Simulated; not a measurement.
# Te2Mo: Al on a Mo site

What does Al on a Mo site do to the electrons of Te2Mo (P6_3/mmc host)? The defect is relaxed in a supercell and its densities are compared with the perfect crystal's.

Program: an electronic-structure code. Level of theory: DFT PBE, scalar-relativistic, plane waves, PAW. These are calculated values, not measurements.

1 further run of the same task is left out (it didn't finish).

**1. The starting structure**

The structure is hexagonal, space group P6_3/mmc (No. 194). Conventional cell: a = 3.518 Å, b = 3.518 Å, c = 13.974 Å, α = 90.00°, β = 90.00°, γ = 120.00°. Te (site symmetry 3m) is surrounded by 3 Mo at 2.72 Å. Around Mo (site symmetry -6m2) lie 6 Te at 2.72 Å.

Coordinates:

```
Te Mo
1.0
    10.55460    0.00000    0.00000
    -5.27730    9.14055    0.00000
     0.00000    0.00000   13.97360
Te Mo
36 18
Cartesian
  0.0000 2.0312 8.6776
  -1.7591 5.0781 8.6776
  -3.5182 8.1249 8.6776
  3.5182 2.0312 8.6776
  1.7591 5.0781 8.6776
  0.0000 8.1249 8.6776
  7.0364 2.0312 8.6776
  5.2773 5.0781 8.6776
  3.5182 8.1249 8.6776
  1.7591 1.0156 1.6908
  0.0000 4.0625 1.6908
  -1.7591 7.1093 1.6908
  5.2773 1.0156 1.6908
  3.5182 4.0625 1.6908
  1.7591 7.1093 1.6908
  8.7955 1.0156 1.6908
  7.0364 4.0625 1.6908
  5.2773 7.1093 1.6908
  0.0000 2.0312 12.2828
  -1.7591 5.0781 12.2828
  -3.5182 8.1249 12.2828
  3.5182 2.0312 12.2828
  1.7591 5.0781 12.2828
  0.0000 8.1249 12.2828
  7.0364 2.0312 12.2828
  5.2773 5.0781 12.2828
  3.5182 8.1249 12.2828
  1.7591 1.0156 5.2960
  0.0000 4.0625 5.2960
  -1.7591 7.1093 5.2960
  5.2773 1.0156 5.2960
  3.5182 4.0625 5.2960
  1.7591 7.1093 5.2960
  8.7955 1.0156 5.2960
  7.0364 4.0625 5.2960
  5.2773 7.1093 5.2960
  0.0000 2.0312 3.4934
  -1.7591 5.0781 3.4934
  -3.5182 8.1249 3.4934
  3.5182 2.0312 3.4934
  1.7591 5.0781 3.4934
  0.0000 8.1249 3.4934
  7.0364 2.0312 3.4934
  5.2773 5.0781 3.4934
  3.5182 8.1249 3.4934
  1.7591 1.0156 10.4802
  0.0000 4.0625 10.4802
  -1.7591 7.1093 10.4802
  5.2773 1.0156 10.4802
  3.5182 4.0625 10.4802
  1.7591 7.1093 10.4802
  8.7955 1.0156 10.4802
  7.0364 4.0625 10.4802
  5.2773 7.1093 10.4802
```

The runs take a perfect supercell of 54 atoms; the defect goes to fractional position (0.111, 0.222, 0.250).

**2. The perfect supercell**

Input file input.yaml:

```yaml
crystal:
  lattice:
    - [10.5546, 0.0, 0.0]
    - [-5.2773, 9.140552, 0.0]
    - [0.0, 0.0, 13.9736]
  atoms:
    - { symbol: Te, position: [0.111111, 0.222222, 0.621] }
    - { symbol: Te, position: [0.111111, 0.555556, 0.621] }
    - { symbol: Te, position: [0.111111, 0.888889, 0.621] }
    - { symbol: Te, position: [0.444444, 0.222222, 0.621] }
    - { symbol: Te, position: [0.444444, 0.555556, 0.621] }
    - { symbol: Te, position: [0.444444, 0.888889, 0.621] }
    - { symbol: Te, position: [0.777778, 0.222222, 0.621] }
    - { symbol: Te, position: [0.777778, 0.555556, 0.621] }
    - { symbol: Te, position: [0.777778, 0.888889, 0.621] }
    - { symbol: Te, position: [0.222222, 0.111111, 0.121] }
    - { symbol: Te, position: [0.222222, 0.444444, 0.121] }
    - { symbol: Te, position: [0.222222, 0.777778, 0.121] }
    - { symbol: Te, position: [0.555556, 0.111111, 0.121] }
    - { symbol: Te, position: [0.555556, 0.444444, 0.121] }
    - { symbol: Te, position: [0.555556, 0.777778, 0.121] }
    - { symbol: Te, position: [0.888889, 0.111111, 0.121] }
    - { symbol: Te, position: [0.888889, 0.444444, 0.121] }
    - { symbol: Te, position: [0.888889, 0.777778, 0.121] }
    - { symbol: Te, position: [0.111111, 0.222222, 0.879] }
    - { symbol: Te, position: [0.111111, 0.555556, 0.879] }
    - { symbol: Te, position: [0.111111, 0.888889, 0.879] }
    - { symbol: Te, position: [0.444444, 0.222222, 0.879] }
    - { symbol: Te, position: [0.444444, 0.555556, 0.879] }
    - { symbol: Te, position: [0.444444, 0.888889, 0.879] }
    - { symbol: Te, position: [0.777778, 0.222222, 0.879] }
    - { symbol: Te, position: [0.777778, 0.555556, 0.879] }
    - { symbol: Te, position: [0.777778, 0.888889, 0.879] }
    - { symbol: Te, position: [0.222222, 0.111111, 0.379] }
    - { symbol: Te, position: [0.222222, 0.444444, 0.379] }
    - { symbol: Te, position: [0.222222, 0.777778, 0.379] }
    - { symbol: Te, position: [0.555556, 0.111111, 0.379] }
    - { symbol: Te, position: [0.555556, 0.444444, 0.379] }
    - { symbol: Te, position: [0.555556, 0.777778, 0.379] }
    - { symbol: Te, position: [0.888889, 0.111111, 0.379] }
    - { symbol: Te, position: [0.888889, 0.444444, 0.379] }
    - { symbol: Te, position: [0.888889, 0.777778, 0.379] }
    - { symbol: Mo, position: [0.111111, 0.222222, 0.25] }
    - { symbol: Mo, position: [0.111111, 0.555556, 0.25] }
    - { symbol: Mo, position: [0.111111, 0.888889, 0.25] }
    - { symbol: Mo, position: [0.444444, 0.222222, 0.25] }
    - { symbol: Mo, position: [0.444444, 0.555556, 0.25] }
    - { symbol: Mo, position: [0.444444, 0.888889, 0.25] }
    - { symbol: Mo, position: [0.777778, 0.222222, 0.25] }
    - { symbol: Mo, position: [0.777778, 0.555556, 0.25] }
    - { symbol: Mo, position: [0.777778, 0.888889, 0.25] }
    - { symbol: Mo, position: [0.222222, 0.111111, 0.75] }
    - { symbol: Mo, position: [0.222222, 0.444444, 0.75] }
    - { symbol: Mo, position: [0.222222, 0.777778, 0.75] }
    - { symbol: Mo, position: [0.555556, 0.111111, 0.75] }
    - { symbol: Mo, position: [0.555556, 0.444444, 0.75] }
    - { symbol: Mo, position: [0.555556, 0.777778, 0.75] }
    - { symbol: Mo, position: [0.888889, 0.111111, 0.75] }
    - { symbol: Mo, position: [0.888889, 0.444444, 0.75] }
    - { symbol: Mo, position: [0.888889, 0.777778, 0.75] }
basis:
  ecutwfc: 420
  fft_grid_basis: typed
kpoints:
  mp_grid: { grid: [3, 3, 1] }
hamiltonian:
  xc: pbe
  pseudopotentials: { kind: paw }
scf:
  occupations: { method: gaussian, width: 0.05 }
output:
  forces: true
  stress: false
  eigenvalues: true
  bader: false
  write_density: true
  volumetric_format: npy
```

Command:

```sh
$ dft run input.yaml --threads 8 --pin off --max-ram 16384MiB --backend cpu --events-out ev --progress --plain --runs-dir out
```

What it wrote (excerpt; [...] marks lines left out):

```text
Warning: the atoms were moved onto the symmetric positions of the space group found under crystal.symmetry.tolerance 1.0e-5 (fractional; no operation is sought that the atoms, as they stand in a round, miss by more than twice it, and no atom is moved by as much as it), and the run uses [...]
Warning: RAYON_NUM_THREADS=8 ignored (pool sized by the plan → 8); use --threads N
[...]
Pseudopotentials: kind: paw
Pseudopotential: Te, paw, valence charge 16, recommended cutoff 420 eV (normal), Te.paw
Pseudopotential: Mo, paw, valence charge 14, recommended cutoff 420 eV (normal), Mo.paw
Functional definition: PBE
[...]
Crystal: 54 atoms, lattice volume = 1348.101 Å³
Basis set: ecut = 420 eV, 26369 PW (Γ), exchange–correlation on 144×144×192 points (8 copies of the dense FFT grid, shifted against one another)
[...]
k-points: 3 of 9
[...]
SCF iter   1: F=—  HF=-340499.939535 eV  |F-HF|=—  |Δ(HF+E_count)|=         —  Δρ=4.31e-3  dr2=8.65e-2  ethr=1.77e-3  ⟨swp⟩=6.0  Hψ=5390  notcnv=0  defer=6
[...]
SCF iter   8: F=-340500.051500 eV  HF=-340500.051500 eV  |F-HF|=6.29e-9  |Δ(HF+E_count)|=   1.22e-7  Δρ=9.00e-7  dr2=1.59e-8  ethr=1.21e-11  ⟨swp⟩=9.3  Hψ=5796  notcnv=0
[...]
SCF converged after 8 iterations
Free energy (F): -340500.051500 eV
[...]
E sigma→0 (E₀):  -340500.051500 eV
Fermi energy:    12.868843 eV
[...]
--- Forces (eV/Å), atoms counted from 1 ---
  atom   1  Te    -0.00000000     0.00000000    -0.13576880
  atom   2  Te     0.00000000     0.00000000    -0.13576880
  atom   3  Te    -0.00000000     0.00000000    -0.13576880
  atom   4  Te     0.00000000     0.00000000    -0.13576880
  atom   5  Te     0.00000000     0.00000000    -0.13576880
  atom   6  Te     0.00000000     0.00000000    -0.13576880
  atom   7  Te     0.00000000     0.00000000    -0.13576880
  atom   8  Te     0.00000000     0.00000000    -0.13576880
[...]
--- Band table (eV) ---
[...]
```

It took 21 s on 8 threads of Arm Neoverse V2, shared host; peak memory 8 GiB.

**3. Relaxing the defect cell**

Atoms within 3.2 Å of the site are nudged at random by about 0.03 Å, and the nearest get small starting moments, so that symmetry and spin can break.

Edit input.yaml of step 2 so:

```diff
@@ -15,4 +15,4 @@
     - { symbol: Te, position: [0.777778, 0.888889, 0.621] }
-    - { symbol: Te, position: [0.222222, 0.111111, 0.121] }
-    - { symbol: Te, position: [0.222222, 0.444444, 0.121] }
+    - { symbol: Te, position: [0.2201447249, 0.1063364711, 0.1223547686], spin: 0.5 }
+    - { symbol: Te, position: [0.2236807364, 0.4469897317, 0.1185262303], spin: 0.5 }
     - { symbol: Te, position: [0.222222, 0.777778, 0.121] }
@@ -21,3 +21,3 @@
     - { symbol: Te, position: [0.555556, 0.777778, 0.121] }
-    - { symbol: Te, position: [0.888889, 0.111111, 0.121] }
+    - { symbol: Te, position: [0.8894110055, 0.1123824022, 0.124444775], spin: 0.5 }
     - { symbol: Te, position: [0.888889, 0.444444, 0.121] }
@@ -33,4 +33,4 @@
     - { symbol: Te, position: [0.777778, 0.888889, 0.879] }
-    - { symbol: Te, position: [0.222222, 0.111111, 0.379] }
-    - { symbol: Te, position: [0.222222, 0.444444, 0.379] }
+    - { symbol: Te, position: [0.2222697432, 0.1072695123, 0.3827074076], spin: 0.5 }
+    - { symbol: Te, position: [0.2270610396, 0.4472088936, 0.3807242546], spin: 0.5 }
     - { symbol: Te, position: [0.222222, 0.777778, 0.379] }
@@ -39,6 +39,6 @@
     - { symbol: Te, position: [0.555556, 0.777778, 0.379] }
-    - { symbol: Te, position: [0.888889, 0.111111, 0.379] }
+    - { symbol: Te, position: [0.8875500371, 0.110814688, 0.3824010578], spin: 0.5 }
     - { symbol: Te, position: [0.888889, 0.444444, 0.379] }
     - { symbol: Te, position: [0.888889, 0.777778, 0.379] }
-    - { symbol: Mo, position: [0.111111, 0.222222, 0.25] }
+    - { symbol: Al, position: [0.1082073976, 0.2202335761, 0.2489972541], spin: 0.5 }
     - { symbol: Mo, position: [0.111111, 0.555556, 0.25] }
@@ -60,2 +60,4 @@
     - { symbol: Mo, position: [0.888889, 0.777778, 0.75] }
+magnetization:
+  spin_polarized: true
 basis:
@@ -73,5 +75,10 @@
   stress: false
-  eigenvalues: true
+  eigenvalues: false
   bader: false
-  write_density: true
+  write_density: false
   volumetric_format: npy
+  populations: true
+relax:
+  adjacent_minimum: "off"
+  max_steps: 30
+  f_tol: 0.05
```

Command:

```sh
$ dft run input.yaml --threads 8 --pin off --max-ram 16384MiB --backend cpu --events-out ev --progress --plain --runs-dir out
```

What it wrote:

```text
settings of this run that can trade accuracy for cost: output.eigenvalues: false. Do not mix this run's numbers with those of runs without the same settings; the input reference describes each key
Warning: RAYON_NUM_THREADS=8 ignored (pool sized by the plan → 8); use --threads N
Engine: dft, aarch64-unknown-linux-gnu
[... 2 set-up lines as earlier in the session ...]
Pseudopotential: Al, paw, valence charge 3, recommended cutoff 420 eV (normal), Al.paw
[... 2 set-up lines as earlier in the session ...]
  parameter kappa = 0.804
  parameter beta = 0.06672455060314922
  exchange = pbe_x(kappa = kappa, mu = beta*pi^2/3)
  correlation = pbe_c(beta = beta)
Crystal: 54 atoms, lattice volume = 1348.101 Å³
Basis set: ecut = 420 eV, 26369 PW (Γ), exchange–correlation on 144×144×192 points (8 copies of the dense FFT grid, shifted against one another)
Bands: 493, of which v1, the nominal top of the filled ones, is band 409 counted from 1 (408 counted from 0)
Symmetry: 1 space group operations
Space group: P1 (ITA 1), of the structure as read, at distance tolerance 1.1e-4 Å
Magnetic group: BNS 1.1 (UNI 1), of the structure as read, at distance tolerance 1.1e-4 Å
k-points: 5 of 9 (time reversal used)
Non-local potential: Te, projectors of the file, l = 0: 2, l = 1: 2, l = 2: 2, l = 3: 2
Non-local potential: Al, projectors of the file, l = 0: 2, l = 1: 2, l = 2: 1
Non-local potential: Mo, projectors of the file, l = 0: 3, l = 1: 2, l = 2: 2, l = 3: 1
PAW form: soft (Blöchl's): semilocal exchange-correlation on the pseudo side does not see the compensation charge
PAW one-centre angular grid: Te, 590 points (default); XC on 64 Gauss nodes
PAW one-centre angular grid: Al, 110 points (default); XC on 64 Gauss nodes
PAW one-centre angular grid: Mo, 590 points (default); XC on 64 Gauss nodes
Initial density: superposition of atomic densities (chi_scale 0.1, normalization cell, long waves kept (reshape's long-wave potential 0.09 eV rms))
Starting moments: Σ|m| = 3.5 μB on 7 of 54 sites
Initial wavefunctions: pseudopotential atomic-orbital guess
Functional: x = pbe(κ = 0.804, μ = 0.2195149727645171), c = pbe(β = 0.06672455060314922)
SCF iter   1: F=—  HF=-336087.762421 eV  |F-HF|=—  |Δ(HF+E_count)|=         —  Δρ=2.44e-2 (↑2.38e-2 ↓2.44e-2)  dr2=4.46e1  dr2_m=9.07e-2  M=1.148 μB ∫|m|=1.301 μB  β_m=0.30  ethr=3.10e-3  ⟨swp⟩=6.0  Hψ=17989  notcnv=0  defer=22
Mixer restart at iter 1: flushing history
preconditioner: auto → Kerker (q_TF=auto, 2.510 Å⁻¹)  [metal: Δε(μ)=0.029 eV  Ē_g=7.601 eV  σ=0.050 eV  W_gap=0.31  n_scr=340 (ndim 8)  ℏωp=18.1 eV  f_vac=0.007  D(μ)=23.62/eV (n_scr^D=108)]
spin=Collinear: Kerker preconditioning applied to the charge; magnetization (m = ρ↑ − ρ↓) channel mixes plain (no charge-response kernel on spin).
SCF iter   2: F=—  HF=-336082.606941 eV  |F-HF|=—  |Δ(HF+E_count)|=    5.16e0  Δρ=1.47e-2 (↑1.41e-2 ↓1.47e-2)  dr2=1.79e1  dr2_m=4.60e-2  M=1.316 μB ∫|m|=1.376 μB  β_m=0.47  ethr=3.10e-3  ⟨swp⟩=2.0  Hψ=6082  notcnv=0  defer=771
SCF iter   3: F=—  HF=-336080.251531 eV  |F-HF|=—  |Δ(HF+E_count)|=    2.36e0  Δρ=6.64e-3 (↑6.43e-3 ↓6.64e-3)  dr2=8.91e0  dr2_m=1.22e-2  M=1.331 μB ∫|m|=1.350 μB  β_m=0.73  ethr=2.19e-3  ⟨swp⟩=2.0  Hψ=5752  notcnv=0  defer=771
SCF iter   4: F=—  HF=-336079.261054 eV  |F-HF|=—  |Δ(HF+E_count)|=   9.90e-1  Δρ=6.12e-3 (↑5.69e-3 ↓6.12e-3)  dr2=5.32e0  dr2_m=2.82e-3  M=1.102 μB ∫|m|=1.139 μB  β_m=0.57  ethr=1.09e-3  ⟨swp⟩=2.1  Hψ=6091  notcnv=0  defer=773
SCF iter   5: F=—  HF=-336078.788557 eV  |F-HF|=—  |Δ(HF+E_count)|=   4.72e-1  Δρ=2.07e-3 (↑1.86e-3 ↓2.07e-3)  dr2=5.34e-1  dr2_m=2.04e-3  M=1.123 μB ∫|m|=1.188 μB  β_m=0.72  ethr=6.51e-4  ⟨swp⟩=2.2  Hψ=5638  notcnv=0  defer=772
SCF iter   6: F=—  HF=-336078.788397 eV  |F-HF|=—  |Δ(HF+E_count)|=   1.60e-4  Δρ=2.00e-3 (↑2.00e-3 ↓1.96e-3)  dr2=7.01e-1  dr2_m=8.15e-4  M=1.233 μB ∫|m|=1.313 μB  β_m=0.61  ethr=6.54e-5  ⟨swp⟩=2.0  Hψ=7116  notcnv=0  defer=772
SCF iter   7: F=—  HF=-336078.763526 eV  |F-HF|=—  |Δ(HF+E_count)|=         —  Δρ=1.11e-3 (↑1.11e-3 ↓9.34e-4)  dr2=1.67e-1  dr2_m=9.39e-4  M=1.366 μB ∫|m|=1.449 μB  β_m=0.61  ethr=6.54e-5  ⟨swp⟩=2.0  Hψ=5264  notcnv=0  defer=772
SCF iter   8: F=—  HF=-336078.757774 eV  |F-HF|=—  |Δ(HF+E_count)|=   5.75e-3  Δρ=4.67e-4 (↑4.67e-4 ↓3.73e-4)  dr2=2.28e-2  dr2_m=5.77e-4  M=1.467 μB ∫|m|=1.567 μB  β_m=0.73  ethr=2.04e-5  ⟨swp⟩=1.9  Hψ=5421  notcnv=0  defer=772
SCF iter   9: F=—  HF=-336078.760952 eV  |F-HF|=—  |Δ(HF+E_count)|=   3.18e-3  Δρ=3.94e-4 (↑3.94e-4 ↓3.11e-4)  dr2=2.25e-2  dr2_m=4.16e-4  M=1.568 μB ∫|m|=1.679 μB  β_m=0.70  ethr=2.79e-6  ⟨swp⟩=2.0  Hψ=5566  notcnv=0  defer=772
SCF iter  10: F=—  HF=-336078.762051 eV  |F-HF|=—  |Δ(HF+E_count)|=   1.10e-3  Δρ=2.45e-4 (↑2.13e-4 ↓2.45e-4)  dr2=7.91e-3  dr2_m=2.63e-4  M=1.677 μB ∫|m|=1.806 μB  β_m=0.69  ethr=2.75e-6  ⟨swp⟩=2.0  Hψ=5543  notcnv=0  defer=773
SCF iter  11: F=—  HF=-336078.762391 eV  |F-HF|=—  |Δ(HF+E_count)|=   3.40e-4  Δρ=1.94e-4 (↑1.67e-4 ↓1.94e-4)  dr2=3.90e-3  dr2_m=2.16e-4  M=1.736 μB ∫|m|=1.873 μB  β_m=0.78  ethr=9.68e-7  ⟨swp⟩=2.0  Hψ=5428  notcnv=0  defer=773
SCF iter  12: F=—  HF=-336078.762971 eV  |F-HF|=—  |Δ(HF+E_count)|=   5.80e-4  Δρ=1.50e-4 (↑1.26e-4 ↓1.50e-4)  dr2=2.21e-3  dr2_m=1.69e-4  M=1.834 μB ∫|m|=1.984 μB  β_m=0.89  ethr=4.77e-7  ⟨swp⟩=2.0  Hψ=6827  notcnv=0  defer=773
SCF iter  13: F=—  HF=-336078.763441 eV  |F-HF|=—  |Δ(HF+E_count)|=   4.70e-4  Δρ=1.55e-4 (↑1.55e-4 ↓1.47e-4)  dr2=2.86e-3  dr2_m=1.11e-4  M=1.938 μB ∫|m|=2.102 μB  β_m=0.57  ethr=2.70e-7  ⟨swp⟩=2.0  Hψ=9022  notcnv=0  defer=773
SCF iter  14: F=—  HF=-336078.763563 eV  |F-HF|=—  |Δ(HF+E_count)|=   1.22e-4  Δρ=9.68e-5 (↑9.68e-5 ↓8.05e-5)  dr2=6.28e-4  dr2_m=4.79e-5  M=2.048 μB ∫|m|=2.230 μB  β_m=0.74  ethr=2.70e-7  ⟨swp⟩=2.0  Hψ=9019  notcnv=0  defer=773
SCF iter  15: F=—  HF=-336078.763858 eV  |F-HF|=—  |Δ(HF+E_count)|=   2.95e-4  Δρ=8.75e-5 (↑6.82e-5 ↓8.75e-5)  dr2=8.61e-4  dr2_m=1.43e-5  M=2.129 μB ∫|m|=2.325 μB  β_m=0.63  ethr=7.68e-8  ⟨swp⟩=2.1  Hψ=9048  notcnv=0  defer=771
SCF iter  16: F=—  HF=-336078.763857 eV  |F-HF|=—  |Δ(HF+E_count)|=   1.04e-6  Δρ=3.47e-5 (↑3.47e-5 ↓3.12e-5)  dr2=1.01e-4  dr2_m=3.81e-6  M=2.167 μB ∫|m|=2.371 μB  β_m=0.75  ethr=7.68e-8  ⟨swp⟩=2.0  Hψ=6827  notcnv=0  defer=771
SCF iter  17: F=—  HF=-336078.763902 eV  |F-HF|=—  |Δ(HF+E_count)|=   4.45e-5  Δρ=2.34e-5 (↑1.81e-5 ↓2.34e-5)  dr2=5.13e-5  dr2_m=1.53e-6  M=2.174 μB ∫|m|=2.381 μB  β_m=0.87  ethr=7.65e-9  ⟨swp⟩=2.0  Hψ=14273  notcnv=0
SCF iter  18: F=—  HF=-336078.763908 eV  |F-HF|=—  |Δ(HF+E_count)|=   6.27e-6  Δρ=2.09e-5 (↑2.09e-5 ↓1.90e-5)  dr2=5.16e-5  dr2_m=9.26e-7  M=2.175 μB ∫|m|=2.383 μB  β_m=0.78  ethr=6.28e-9  ⟨swp⟩=3.0  Hψ=10555  notcnv=0
SCF iter  19: F=—  HF=-336078.763910 eV  |F-HF|=—  |Δ(HF+E_count)|=   2.04e-6  Δρ=1.51e-5 (↑9.22e-6 ↓1.51e-5)  dr2=2.07e-5  dr2_m=6.23e-7  M=2.180 μB ∫|m|=2.389 μB  β_m=0.71  ethr=6.28e-9  ⟨swp⟩=3.0  Hψ=9634  notcnv=0
SCF iter  20: F=-336078.763896 eV  HF=-336078.763911 eV  |F-HF|=1.53e-5  |Δ(HF+E_count)|=   1.48e-6  Δρ=1.12e-5 (↑9.99e-6 ↓1.12e-5)  dr2=1.69e-5  dr2_m=2.84e-7  M=2.184 μB ∫|m|=2.394 μB  ethr=2.53e-9  ⟨swp⟩=2.4  Hψ=9066  notcnv=0
SCF 1 converged in 20 iterations: F = -336078.763896 eV  dr2 = 1.69e-5
relax step   1: F+E_penalty+E_count = -336078.76389615 eV  Δ(F+E_penalty+E_count) = +0.000e0 eV  max|allowed force component| = 1.016e0 eV/Å  Δτ_max = 0.0000 Å  (20 SCF iters, dr2 threshold 6.25e-5 eV, accepted)
[... 33 lines left out ...]
relax step   2: F+E_penalty+E_count = -336079.13859601 eV  Δ(F+E_penalty+E_count) = -3.747e-1 eV  max|allowed force component| = 7.862e-1 eV/Å  Δτ_max = 0.1946 Å  (19 SCF iters, dr2 threshold 6.46e-5 eV, accepted)
[... 34 lines left out ...]
relax step   3: F+E_penalty+E_count = -336079.30554048 eV  Δ(F+E_penalty+E_count) = -1.669e-1 eV  max|allowed force component| = 2.147e-1 eV/Å  Δτ_max = 0.1080 Å  (20 SCF iters, dr2 threshold 3.86e-5 eV, accepted)
[... 2 lines left out ...]
spin=Collinear: Resta preconditioning applied to the charge; magnetization (m = ρ↑ − ρ↓) channel mixes plain (no charge-response kernel on spin).
[... 54 lines left out ...]
```

Run time: 44 min. Hardware: 8 threads of Arm Neoverse V2, shared host.

| step | energy from step 1 (eV) | largest force component (eV/Å) |
| --- | --- | --- |
| 1 | 0.000 | 1.016 |
| 2 | -0.375 | 0.786 |
| 3 | -0.542 | 0.215 |

The walk ended before the forces met the tolerance; the lowest geometry on it is used below, as a partly relaxed defect.

(Continued in part 2 of 3.)
